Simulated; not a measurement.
# C2H6OSi: single points with varied inputs

How do the results and run time of C2H6OSi respond when the settings are drawn wide?

Computed with an electronic-structure code, Gaussian basis. Level: the settings change from run to run.

## (1) The geometry

The structure was relaxed beforehand with PBE0-D4 in a triple-zeta def2 set.

SMILES `CC1O[SiH2]1`, 10 atoms, charge 0, spin multiplicity 1.

Atoms are counted from 1 here; the program's logs count them from 0.

Bond lengths: C1–C2 1.498 Å, C1–H5 1.092 Å, C1–H6 1.093 Å, C1–H7 1.095 Å, C2–O3 1.478 Å, C2–Si4 1.811 Å, C2–H8 1.091 Å, O3–Si4 1.663 Å, Si4–H9 1.480 Å, Si4–H10 1.480 Å. Angles: C2–C1–H5 111.7°, C2–C1–H6 110.1°, C2–C1–H7 110.5°, H5–C1–H6 108.3°, H5–C1–H7 108.0°, H6–C1–H7 108.2°, C1–C2–O3 114.1°, C1–C2–Si4 125.2°, C1–C2–H8 114.1°, O3–C2–Si4 59.7°, O3–C2–H8 110.7°, Si4–C2–H8 118.4°, C2–O3–Si4 70.2°, C2–Si4–O3 50.1°, C2–Si4–H9 123.2°, C2–Si4–H10 121.3°, O3–Si4–H9 116.9°, O3–Si4–H10 116.7° and more.

Geometry (Å):

```mol
C2H6OSi
  3D, bonds by distance, orders not assigned

 10 10  0  0  0  0  0  0  0  0999 V2000
   -0.7666    0.6102   -0.9768 C   0  0
   -0.3367   -0.4633   -0.0242 C   0  0
    1.0013   -1.0221   -0.3102 O   0  0
    0.9972   -0.3082    1.1914 Si  0  0
   -0.0242    1.4077   -1.0482 H   0  0
   -1.7112    1.0497   -0.6468 H   0  0
   -0.9147    0.1962   -1.9792 H   0  0
   -1.0678   -1.2624    0.1060 H   0  0
    1.1379   -1.2066    2.3593 H   0  0
    1.7680    0.9476    1.3318 H   0  0
  1  2  8  0
  2  3  8  0
  3  4  8  0
  1  5  8  0
  1  6  8  0
  1  7  8  0
  2  8  8  0
  4  9  8  0
  4 10  8  0
  2  4  8  0
M  END
```

## (2) PBE0/aug-cc-pVDZ

Set apart from the defaults: D3(BJ) with three-body dispersion.

in.yaml reads:

```yaml
crystal:
  periodic: [false, false, false]
  atoms:
    - {symbol: C, position_ang: [-0.766587, 0.610151, -0.976819]}
    - {symbol: C, position_ang: [-0.336702, -0.463262, -0.024228]}
    - {symbol: O, position_ang: [1.001263, -1.022056, -0.310168]}
    - {symbol: Si, position_ang: [0.997182, -0.308246, 1.191373]}
    - {symbol: H, position_ang: [-0.024168, 1.407749, -1.048225]}
    - {symbol: H, position_ang: [-1.711242, 1.049705, -0.646816]}
    - {symbol: H, position_ang: [-0.914669, 0.196199, -1.979242]}
    - {symbol: H, position_ang: [-1.067761, -1.262400, 0.105970]}
    - {symbol: H, position_ang: [1.137874, -1.206638, 2.359264]}
    - {symbol: H, position_ang: [1.768010, 0.947597, 1.331792]}
basis:
  gaussian: {orbitals: aug-cc-pVDZ}
hamiltonian: {xc: {name: PBE0}, dispersion: d3bjatm}
output: {forces: true}
```

The run is started by

```
dft run in.yaml --threads 2 --pin off --events-out ev --progress --plain --max-ram 4352MiB
```

The log of the run, shortened:

```text
Functional definition: PBE0
  name "PBE0"
  cite "Adamo & Barone, J. Chem. Phys. 110, 6158 (1999) doi:10.1063/1.478522"
  cite "Perdew, Burke & Ernzerhof, Phys. Rev. Lett. 77, 3865 (1996) doi:10.1103/PhysRevLett.77.3865"
  parent pbe
[...]
1477 factors; integrals over basis functions are off by at most 5.8e-4 eV
[...]
mean field -12087.98049140 eV, -444.2250895315 hartree, gradient 3.7e-5 eV, S^2 0.000000; 0 other end points of the search recorded, 0 dependent functions left out
[...]
reference -12087.98054848 eV, -444.2250916290 hartree; 20, 20 occupied and 130, 130 virtual orbitals, 1477 factors
Total energy: -12088.13631505 eV, -444.2308159450 hartree
Atom 0 at    -0.766587     0.610151    -0.976819 Å, force     0.046153    -0.026102     0.053422 eV/Å
Atom 1 at    -0.336702    -0.463262    -0.024228 Å, force    -0.150078     0.043921    -0.233492 eV/Å
Atom 2 at     1.001263    -1.022056    -0.310168 Å, force     0.057302    -0.587601    -1.191324 eV/Å
Atom 3 at     0.997182    -0.308246     1.191373 Å, force     0.150595     0.566409     1.308956 eV/Å
Atom 4 at    -0.024168     1.407749    -1.048225 Å, force     0.139454     0.143725    -0.006393 eV/Å
Atom 5 at    -1.711242     1.049705    -0.646816 Å, force    -0.182992     0.077750     0.068227 eV/Å
Atom 6 at    -0.914669     0.196199    -1.979242 Å, force    -0.029193    -0.089971    -0.177337 eV/Å
Atom 7 at    -1.067761    -1.262400     0.105970 Å, force    -0.138903    -0.162341     0.047045 eV/Å
Atom 8 at     1.137874    -1.206638     2.359264 Å, force     0.010256    -0.135188     0.138926 eV/Å
Atom 9 at     1.768010     0.947597     1.331792 Å, force     0.097406     0.169399    -0.008029 eV/Å
Dipole moment:    -0.176469     0.203810     0.254661 e Å
```

Run time: 4.1 s. Hardware: 2 threads of Intel Xeon 6975P-C, shared host; peak memory 0.4 GiB.

Largest force 1.434 eV/Å, dipole 1.78 D.

## (3) r2SCAN0/ANO-RCC-VTZP

Set apart from the defaults: D3(BJ) with three-body dispersion.

in.yaml: that of step 2 with these lines changed.

```diff
@@ -14,4 +14,3 @@
 basis:
-  gaussian: {orbitals: aug-cc-pVDZ}
-hamiltonian: {xc: {name: PBE0}, dispersion: d3bjatm}
-output: {forces: true}
+  gaussian: {orbitals: ANO-RCC-VTZP}
+hamiltonian: {xc: {name: r2SCAN0}, dispersion: d3bjatm}
```

The command is unchanged.

The log of the run, shortened:

```text
Functional definition: r2SCAN0
  name "r2SCAN0"
  cite "Bursch, Neugebauer, Ehlert & Grimme, J. Chem. Phys. 156, 134105 (2022) doi:10.1063/5.0086040"
  cite "Furness, Kaplan, Ning, Perdew & Sun, J. Phys. Chem. Lett. 11, 8208 (2020) doi:10.1021/acs.jpclett.0c02405"
  cite "Furness, Kaplan, Ning, Perdew & Sun, J. Phys. Chem. Lett. 11, 9248 (2020) doi:10.1021/acs.jpclett.0c03077"
  parent r2scan
[...]
1371 factors; their error is unknown
[...]
mean field -12113.15704446 eV, -445.1503107913 hartree, gradient 2.2e-5 eV, S^2 0.000000; 0 other end points of the search recorded, 0 dependent functions left out
reference -12113.15705972 eV, -445.1503113520 hartree; 20, 20 occupied and 188, 188 virtual orbitals, 1371 factors
Total energy: -12113.21340404 eV, -445.1523819674 hartree
Relativity: scalar
```

Wall time 8 s (2 threads of Intel Xeon 6975P-C, shared host); peak memory 0.45 GiB.

## (4) B2PLYP/x2c-TZVPPall

Options: atoms shaken by 0.08 Å, high accuracy, the search for lower states set to off.

in.yaml reads:

```yaml
crystal:
  periodic: [false, false, false]
  atoms:
    - {symbol: C, position_ang: [-0.693226, 0.601438, -0.966415]}
    - {symbol: C, position_ang: [-0.393716, -0.411052, 0.054854]}
    - {symbol: O, position_ang: [1.130331, -1.086088, -0.367509]}
    - {symbol: Si, position_ang: [0.873096, -0.315397, 1.093370]}
    - {symbol: H, position_ang: [0.091003, 1.334068, -1.036352]}
    - {symbol: H, position_ang: [-1.519820, 1.029522, -0.624175]}
    - {symbol: H, position_ang: [-1.102568, 0.144146, -2.026293]}
    - {symbol: H, position_ang: [-0.986723, -1.144985, 0.049165]}
    - {symbol: H, position_ang: [1.167303, -1.220506, 2.371982]}
    - {symbol: H, position_ang: [1.850396, 0.833689, 1.264348]}
basis:
  gaussian: {orbitals: x2c-TZVPPall}
hamiltonian: {xc: {name: B2PLYP}}
accuracy: high
scf: {lower_state_search: off}
output: {forces: true}
```

The command is unchanged.

The log of the run, shortened:

```text
Functional definition: B2PLYP
  name "B2PLYP"
  cite "Grimme, J. Chem. Phys. 124, 034108 (2006) doi:10.1063/1.2148954"
  cite "Becke, Phys. Rev. A 38, 3098 (1988) doi:10.1103/PhysRevA.38.3098"
  cite "Lee, Yang & Parr, Phys. Rev. B 37, 785 (1988) doi:10.1103/PhysRevB.37.785"
[...]
3867 factors; integrals over basis functions are off by at most 4.1e-9 eV
[...]
mean field -12101.53267134 eV, -444.7231229582 hartree, gradient 3.3e-8 eV, S^2 0.000000; 0 other end points of the search recorded, 0 dependent functions left out
8 core orbitals not correlated: weight in the atoms' cores, before any rotation towards them, 1.000 or more for the frozen orbitals, at most 0.000 for the correlated occupied ones
reference -12101.53269943 eV, -444.7231239905 hartree; 12, 12 occupied and 199, 199 virtual orbitals, 3867 factors
second order -23.70364226 eV of doubles, -0.00000000 eV of singles
[...]
Atom 1 at    -0.393716    -0.411052     0.054854 Å, force     2.097510     3.700277    -4.594804 eV/Å
Atom 2 at     1.130331    -1.086088    -0.367509 Å, force    -1.836852     0.770527     1.339278 eV/Å
Atom 3 at     0.873096    -0.315397     1.093370 Å, force     7.081293    -1.008474     4.353898 eV/Å
Atom 4 at     0.091003     1.334068    -1.036352 Å, force     0.185260     0.154328    -0.576502 eV/Å
Atom 5 at    -1.519820     1.029522    -0.624175 Å, force    -3.683052     2.511644     1.399301 eV/Å
Atom 6 at    -1.102568     0.144146    -2.026293 Å, force     1.708012     0.998092     2.484862 eV/Å
Atom 7 at    -0.986723    -1.144985     0.049165 Å, force    -4.670371    -5.625352     0.273733 eV/Å
Atom 8 at     1.167303    -1.220506     2.371982 Å, force    -0.839013     0.917582    -1.192017 eV/Å
Atom 9 at     1.850396     0.833689     1.264348 Å, force    -0.961216    -0.080535    -0.041566 eV/Å
Dipole moment:    -0.491248     0.319208     0.204724 e Å
Checks for a lower state left out: starts, cluster_reference, orbital_swaps, neighbouring_geometries, increment
```

Wall time 65 s (2 threads of Intel Xeon 6975P-C, shared host); peak memory 1.4 GiB.

Largest force 8.374 eV/Å, dipole 2.98 D.

## (5) SPW92/aug-cc-pVTZ

in.yaml reads:

```yaml
crystal:
  periodic: [false, false, false]
  atoms:
    - {symbol: C, position_ang: [-0.766587, 0.610151, -0.976819]}
    - {symbol: C, position_ang: [-0.336702, -0.463262, -0.024228]}
    - {symbol: O, position_ang: [1.001263, -1.022056, -0.310168]}
    - {symbol: Si, position_ang: [0.997182, -0.308246, 1.191373]}
    - {symbol: H, position_ang: [-0.024168, 1.407749, -1.048225]}
    - {symbol: H, position_ang: [-1.711242, 1.049705, -0.646816]}
    - {symbol: H, position_ang: [-0.914669, 0.196199, -1.979242]}
    - {symbol: H, position_ang: [-1.067761, -1.262400, 0.105970]}
    - {symbol: H, position_ang: [1.137874, -1.206638, 2.359264]}
    - {symbol: H, position_ang: [1.768010, 0.947597, 1.331792]}
basis:
  gaussian: {orbitals: aug-cc-pVTZ}
hamiltonian: {xc: {name: SPW92}}
output: {forces: true}
```

Same command.

The log of the run, shortened:

```text
Functional definition: SPW92
  name "SPW92"
  cite "Dirac, Proc. Camb. Phil. Soc. 26, 376 (1930) doi:10.1017/S0305004100016108"
  cite "Slater, Phys. Rev. 81, 385 (1951) doi:10.1103/PhysRev.81.385"
  cite "Perdew & Wang, Phys. Rev. B 45, 13244 (1992) doi:10.1103/PhysRevB.45.13244"
[...]
1331 factors; their error is unknown
[...]
mean field -12031.10845326 eV, -442.1350806793 hartree, gradient 2.3e-5 eV, S^2 0.000000; 0 other end points of the search recorded, 0 dependent functions left out
[...]
reference -12031.10851420 eV, -442.1350829186 hartree; 20, 20 occupied and 306, 306 virtual orbitals, 1331 factors
Total energy: -12031.10851420 eV, -442.1350829186 hartree
Atom 0 at    -0.766587     0.610151    -0.976819 Å, force     0.196854    -0.395609     0.403780 eV/Å
Atom 1 at    -0.336702    -0.463262    -0.024228 Å, force     0.146066     0.322420    -0.441126 eV/Å
Atom 2 at     1.001263    -1.022056    -0.310168 Å, force    -0.154550    -0.101807    -0.347410 eV/Å
Atom 3 at     0.997182    -0.308246     1.191373 Å, force    -0.031813     0.173816     0.350955 eV/Å
Atom 4 at    -0.024168     1.407749    -1.048225 Å, force     0.212206     0.211332    -0.004444 eV/Å
Atom 5 at    -1.711242     1.049705    -0.646816 Å, force    -0.243432     0.115251     0.083551 eV/Å
Atom 6 at    -0.914669     0.196199    -1.979242 Å, force    -0.038327    -0.125188    -0.250436 eV/Å
Atom 7 at    -1.067761    -1.262400     0.105970 Å, force    -0.205037    -0.236018     0.077055 eV/Å
Atom 8 at     1.137874    -1.206638     2.359264 Å, force     0.013867    -0.163646     0.153418 eV/Å
Atom 9 at     1.768010     0.947597     1.331792 Å, force     0.104166     0.199447    -0.025344 eV/Å
Dipole moment:    -0.181546     0.198836     0.227614 e Å
```

Wall time 5.5 s (2 threads of Intel Xeon 6975P-C, shared host); peak memory 0.48 GiB.

Largest force 0.599 eV/Å, dipole 1.69 D.

## (6) B2PLYP/def2-TZVPP

Options: coordinates scaled by 0.92.

in.yaml reads:

```yaml
crystal:
  periodic: [false, false, false]
  atoms:
    - {symbol: C, position_ang: [-0.705260, 0.561339, -0.898673]}
    - {symbol: C, position_ang: [-0.309766, -0.426201, -0.022290]}
    - {symbol: O, position_ang: [0.921162, -0.940291, -0.285355]}
    - {symbol: Si, position_ang: [0.917407, -0.283586, 1.096063]}
    - {symbol: H, position_ang: [-0.022235, 1.295129, -0.964367]}
    - {symbol: H, position_ang: [-1.574343, 0.965729, -0.595070]}
    - {symbol: H, position_ang: [-0.841495, 0.180503, -1.820903]}
    - {symbol: H, position_ang: [-0.982340, -1.161408, 0.097492]}
    - {symbol: H, position_ang: [1.046844, -1.110107, 2.170522]}
    - {symbol: H, position_ang: [1.626570, 0.871790, 1.225249]}
basis:
  gaussian: {orbitals: def2-TZVPP}
hamiltonian: {xc: {name: B2PLYP}}
output: {forces: true}
```

The command is unchanged.

The log of the run, shortened:

```text
Functional definition: B2PLYP
  name "B2PLYP"
  cite "Grimme, J. Chem. Phys. 124, 034108 (2006) doi:10.1063/1.2148954"
  cite "Becke, Phys. Rev. A 38, 3098 (1988) doi:10.1103/PhysRevA.38.3098"
  cite "Lee, Yang & Parr, Phys. Rev. B 37, 785 (1988) doi:10.1103/PhysRevB.37.785"
[...]
1266 factors; integrals over basis functions are off by at most 1.3e-3 eV
[...]
mean field -12083.06572920 eV, -444.0444753519 hartree, gradient 4.2e-6 eV, S^2 0.000000; 0 other end points of the search recorded, 0 dependent functions left out
8 core orbitals not correlated: weight in the atoms' cores, before any rotation towards them, 1.000 or more for the frozen orbitals, at most 0.000 for the correlated occupied ones
reference -12083.06589379 eV, -444.0444814004 hartree; 12, 12 occupied and 199, 199 virtual orbitals, 1266 factors
second order -22.61216979 eV of doubles, -0.00000000 eV of singles
[...]
Atom 0 at    -0.705260     0.561339    -0.898673 Å, force    -0.647724     1.002327    -0.843962 eV/Å
Atom 1 at    -0.309766    -0.426201    -0.022290 Å, force    -2.841386    -0.029456     0.672448 eV/Å
Atom 2 at     0.921162    -0.940291    -0.285355 Å, force     4.001565    -3.959962    -5.492778 eV/Å
Atom 3 at     0.917407    -0.283586     1.096063 Å, force     1.746749     1.821003     5.407449 eV/Å
Atom 4 at    -0.022235     1.295129    -0.964367 Å, force     2.421759     2.778014    -0.333126 eV/Å
Atom 5 at    -1.574343     0.965729    -0.595070 Å, force    -3.169489     1.588214     0.976224 eV/Å
Atom 6 at    -0.841495     0.180503    -1.820903 Å, force    -0.526737    -1.265253    -3.414127 eV/Å
Atom 7 at    -0.982340    -1.161408     0.097492 Å, force    -2.640684    -2.657949     0.508924 eV/Å
Atom 8 at     1.046844    -1.110107     2.170522 Å, force     0.272541    -1.596694     2.193801 eV/Å
Atom 9 at     1.626570     0.871790     1.225249 Å, force     1.383405     2.319756     0.325146 eV/Å
Dipole moment:    -0.150180     0.164230     0.214789 e Å
```

Run time: 15 s. Hardware: 2 threads of Intel Xeon 6975P-C, shared host; peak memory 0.7 GiB.

Largest force 7.865 eV/Å, dipole 1.49 D.

(Part 1 of 2 ends here.)
